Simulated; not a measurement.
# W: response to strain

Aim: deform W (equal xx and yy strain of -3 %) and compute stress, forces and field gradients with LAPW, PAW and all-electron datasets made for the crystal.

Method: DFT LDA, scalar-relativistic.

### 1 Starting point

The structure is cubic, space group Fm-3m (No. 225). Conventional cell: a = 4.060 Å, b = 4.060 Å, c = 4.060 Å, α = 90.00°, β = 90.00°, γ = 90.00°. W (site symmetry m-3m) is surrounded by 12 W at 2.87 Å.

Structure file:

```
W
1.0
     0.00000    2.03000    2.03000
     2.03000    0.00000    2.03000
     2.03000    2.03000    0.00000
W
1
Cartesian
  0.0000 0.0000 0.0000
```

### 2 After the deformation

Space group Fm-3m before, I4/mmm after.

### 3 All-electron LAPW

File input.yaml:

```yaml
crystal:
  lattice:
    - [0.0, 1.9691, 2.03]
    - [1.9691, 0.0, 2.03]
    - [1.9691, 1.9691, 0.0]
  atoms:
    - { symbol: W, position: [0.0, 0.0, 0.0] }
kpoints:
  mp_grid: { grid: [14, 14, 14] }
  band_path:
    path:
      - [0.0, 0.0, 0.0]
      - [0.0, 0.5, 0.5]
      - [0.25, 0.75, 0.5]
      - [0.0, 0.5, 0.0]
      - [0.0, 0.0, 0.0]
      - [0.5, 0.5, 0.0]
      - [0.3676125, 0.6323875, 0.0]
      - [-0.3676125, 0.3676125, 0.0]
      - [0.0, 0.0, 0.0]
    npoints: 5
scf:
  occupations: { method: fermi_dirac, width: 0.05 }
hamiltonian:
  xc: lda
  pseudopotentials: { kind: all_electron, lapw: { basis_error: 0.00025 } }
output:
  forces: true
  stress: true
  eigenvalues: true
```

Launch:

```
dft run input.yaml --threads 1 --pin off --max-ram 3072MiB --backend cpu --events-out ev --progress --plain --runs-dir out
```

Standard output, cut to the lines that bear on the results:

```text
LAPW: plane waves up to 9.152 Å⁻¹, error target 2.5e-4 eV per atom; small_component_spin mean_spin; W in spheres of 1.392 Å, 44 of its electrons in bands, Dirac shells []
[...]
Pseudopotentials: kind: all_electron
Pseudopotential: W, LAPW, valence charge 44, Koelling and Harmon's equation, gaussian nucleus
Functional definition: SPW92
[...]
Crystal: 1 atoms, lattice volume = 15.742 Å³
Basis set: ecut = 319.1360094877472 eV, 181 PW (Γ), exchange–correlation at level 2
Bands: 27, of which v1, the nominal top of the filled ones, is band 22 counted from 1 (21 counted from 0)
Symmetry: 16 space group operations
Space group: I4/mmm (ITA 139), of the structure as read, at distance tolerance 2.5e-5 Å
k-points: 244 of 2744
[...]
SCF iter   1: F=—  HF=-438947.140305 eV  |F-HF|=—  |Δ(HF+E_count)|=         —  Δρ=3.16e-2  dr2=8.10e-2  ethr=1.83e-4  ⟨swp⟩=3.0  Hψ=40716  notcnv=0
[...]
the basis was enlarged: its passes take 1.4 MiB over the memory plan, 1 of 1 planned eigensolver slots
[...]
SCF iter   8: F=-438946.941511 eV  HF=-438946.941511 eV  |F-HF|=2.97e-8  |Δ(HF+E_count)|=   3.02e-7  Δρ=2.51e-5  dr2=8.35e-8  ethr=3.43e-9  ⟨swp⟩=2.0  Hψ=19322  notcnv=0
[...]
NSCF: frozen V_eff on 41 k-points
SCF converged after 8 iterations
Free energy (F): -438946.941511 eV
[...]
E sigma→0 (E₀):  -438946.936752 eV
Entropy (-TS):   -0.009519 eV (-9.519 meV/atom)
Fermi energy:    28.546183 eV
[...]
--- Forces (eV/Å), atoms counted from 1 ---
  atom   1  W     -0.00000000     0.00000000    -0.00000000
[...]
--- Stress (GPa, compression-positive) ---
       -3.685362       0.000000       0.000000
        0.000000      -3.685362       0.000000
        0.000000       0.000000       4.074839
  P = ⅓ Tr σ = -1.0986 GPa (-10.986 kbar)
--- Band table (eV; the first three rows and the last of 244) ---
  k-point 0: bands = ["-387.9307", "-387.9282", "-387.9282", "-203.5445", "-203.5401", "-203.5229", "-203.5229", "-203.5135", "-44.9697", "-8.5853", "-8.5533", "-8.5533", "0.8450", "0.8467", "0.8467", "0.8576", "0.8944", "0.9066", "0.9066", "19.3893", "27.6270", "28.0471", "28.0471", [...]
[...]
```

Wall time 30 s (1 thread of Intel Xeon Platinum 8488C (Sapphire Rapids), shared host); peak memory 0.58 GiB.

In short: pressure -1.10 GPa; no gap.

### 4 Frozen-core PAW

File input.yaml:

```yaml
crystal:
  lattice:
    - [0.0, 1.9691, 2.03]
    - [1.9691, 0.0, 2.03]
    - [1.9691, 1.9691, 0.0]
  atoms:
    - { symbol: W, position: [0.0, 0.0, 0.0] }
kpoints:
  mp_grid: { grid: [14, 14, 14] }
scf:
  occupations: { method: fermi_dirac, width: 0.05 }
hamiltonian:
  xc: lda
  pseudopotentials: { kind: paw }
output:
  forces: true
  stress: true
  eigenvalues: true
  efg: { contact_densities: true }
```

Launch:

```
dft run input.yaml --threads 1 --pin off --max-ram 3072MiB --backend cpu --events-out ev --progress --plain --runs-dir out
```

Standard output, cut to the lines that bear on the results:

```text
W: output.efg is read without spin–orbit coupling, which moves field gradients at and beside such atoms by some per cent and up to a factor of two; PAW files take it under magnetization.noncollinear and magnetization.spin_orbit
[...]
Pseudopotentials: kind: paw
Pseudopotential: W, paw, valence charge 14, recommended cutoff 420 eV (normal)
Functional definition: SPW92
[...]
Crystal: 1 atoms, lattice volume = 15.742 Å³
Basis set: ecut = 420 eV, 315 PW (Γ)
Bands: 11, of which v1, the nominal top of the filled ones, is band 7 counted from 1 (6 counted from 0)
Symmetry: 16 space group operations
Space group: I4/mmm (ITA 139), of the structure as read, at distance tolerance 2.5e-5 Å
k-points: 244 of 2744
[...]
SCF iter   1: F=—  HF=-10129.367733 eV  |F-HF|=—  |Δ(HF+E_count)|=         —  Δρ=7.30e-3  dr2=6.88e-3  ethr=1.77e-3  ⟨swp⟩=5.2  Hψ=14431  notcnv=0
[...]
SCF converged after 6 iterations
Free energy (F): -10129.365000 eV
[...]
E sigma→0 (E₀):  -10129.360243 eV
Entropy (-TS):   -0.009513 eV (-9.513 meV/atom)
Fermi energy:    21.966605 eV
[...]
--- Forces (eV/Å), atoms counted from 1 ---
  atom   1  W      0.00000000     0.00000000     0.00000000
[...]
--- Stress (GPa, compression-positive) ---
       -3.692599       0.000000       0.000000
        0.000000      -3.692599       0.000000
        0.000000       0.000000       4.072014
  P = ⅓ Tr σ = -1.1044 GPa (-11.044 kbar)
--- PAW observables at the nuclei: V_zz in 10²¹ V/m², potentials from the cell's mean, atoms counted from 1 ---
  atom   1  W  V_zz =    -2.253207   η = 0.0000   by run symmetry: allowed
            electrostatic potential = -14822.062543 V   contact ρ = 8788785.179909 e/Å³
--- Band table (eV; the first three rows and the last of 244) ---
  k-point 0: bands = ["-51.5462", "-15.1573", "-15.1252", "-15.1252", "12.8086", "21.0482", "21.4682", "21.4682", "24.2668", "24.9142", "34.9439"]
[...]
```

Run time: 2.8 s. Hardware: 1 thread of Intel Xeon Platinum 8488C (Sapphire Rapids), shared host; peak memory 0.41 GiB.

Result: pressure -1.10 GPa; no gap; Vzz W -2.25 (η = 0.00) (10²¹ V/m²).

### 5 Datasets made for this crystal

input.yaml: that of step 4 with these lines changed.

```diff
@@ -13,3 +13,3 @@
   xc: lda
-  pseudopotentials: { kind: paw }
+  pseudopotentials: { kind: all_electron, datasets: crystal }
 output:
```

Launch:

```
dft run input.yaml --threads 1 --pin off --max-ram 3072MiB --backend cpu --events-out ev --progress --plain --runs-dir out
```

Standard output, cut to the lines that bear on the results:

```text
[...]
W: output.efg is read without spin–orbit coupling, which moves field gradients at and beside such atoms by some per cent and up to a factor of two; PAW files take it under magnetization.noncollinear and magnetization.spin_orbit
[...]
Pseudopotentials: kind: all_electron
Pseudopotential: W, paw, valence charge 28, recommended cutoff 300 eV (normal), Koelling and Harmon's equation, gaussian nucleus
Functional definition: SPW92
[...]
Crystal: 1 atoms, lattice volume = 15.742 Å³
Basis set: ecut = 300 eV, 169 PW (Γ)
Bands: 7, of which v1, the nominal top of the filled ones, is band 3 counted from 1 (2 counted from 0)
Symmetry: 16 space group operations
Space group: I4/mmm (ITA 139), of the structure as read, at distance tolerance 2.5e-5 Å
k-points: 244 of 2744
[...]
Fermi energy:    28.546150 eV
[...]
  The terms above E_closure are by the made datasets' own strengths, without shells solved beside the bands.
--- Forces (eV/Å), atoms counted from 1 ---
  atom   1  W     -0.00000000     0.00000000    -0.00000000
[...]
--- Stress (GPa, compression-positive) ---
       -3.683227       0.000000       0.000000
        0.000000      -3.683227       0.000000
        0.000000       0.000000       4.076574
  P = ⅓ Tr σ = -1.0966 GPa (-10.966 kbar)
  It holds what live shells' own plane waves past their cutoff add
--- PAW observables at the nuclei: V_zz in 10²¹ V/m², potentials from the cell's mean, atoms counted from 1 ---
  atom   1  W  V_zz =    -2.153833   η = 0.0000   by run symmetry: allowed
            electrostatic potential = -14815.927242 V   contact ρ = 8784149.656364 e/Å³
--- Band table (eV; the first three rows and the last of 244) ---
  k-point 0: bands = ["19.3893", "27.6269", "28.0470", "28.0470", "30.8455"]
[...]
```

Wall time 10 s (1 thread of Intel Xeon Platinum 8488C (Sapphire Rapids), shared host); peak memory 0.52 GiB.

Result: pressure -1.10 GPa; no gap; Vzz W -2.15 (η = 0.00) (10²¹ V/m²).

### 6 Stress and forces compared

Stress (GPa, compression positive):

| method | xx | yy | zz | yz | xz | xy |
| --- | --- | --- | --- | --- | --- | --- |
| LAPW | -3.69 | -3.69 | 4.07 | 0.00 | 0.00 | 0.00 |
| PAW | -3.69 | -3.69 | 4.07 | 0.00 | 0.00 | 0.00 |
| crystal datasets | -3.68 | -3.68 | 4.08 | 0.00 | 0.00 | 0.00 |

| method | pressure (GPa) | Vzz W (10²¹ V/m²) | SCF cycles, all passes |
| --- | --- | --- | --- |
| LAPW | -1.10 | – | 8 |
| PAW | -1.10 | -2.25 | 6 |
| crystal datasets | -1.10 | -2.15 | 7 |

### 7 Results

| quantity | value |
| --- | --- |
| pressure | LAPW -1.10, PAW -1.10, crystal datasets -1.10 GPa |
| largest shear or deviatoric stress (LAPW) | 5.17 GPa |

In words: The largest part of the stress beyond the pressure is 5.17 GPa in size, in the zz component. No run of the undeformed cell stands beside it, so the pressure holds what the given cell had before the change. PAW: stress within 0.01 GPa of LAPW. Crystal datasets: stress within 0.01 GPa of LAPW. Spin-orbit coupling is left out, though the cell holds W; in elements this heavy it can shift bands and gaps by tenths of an eV.
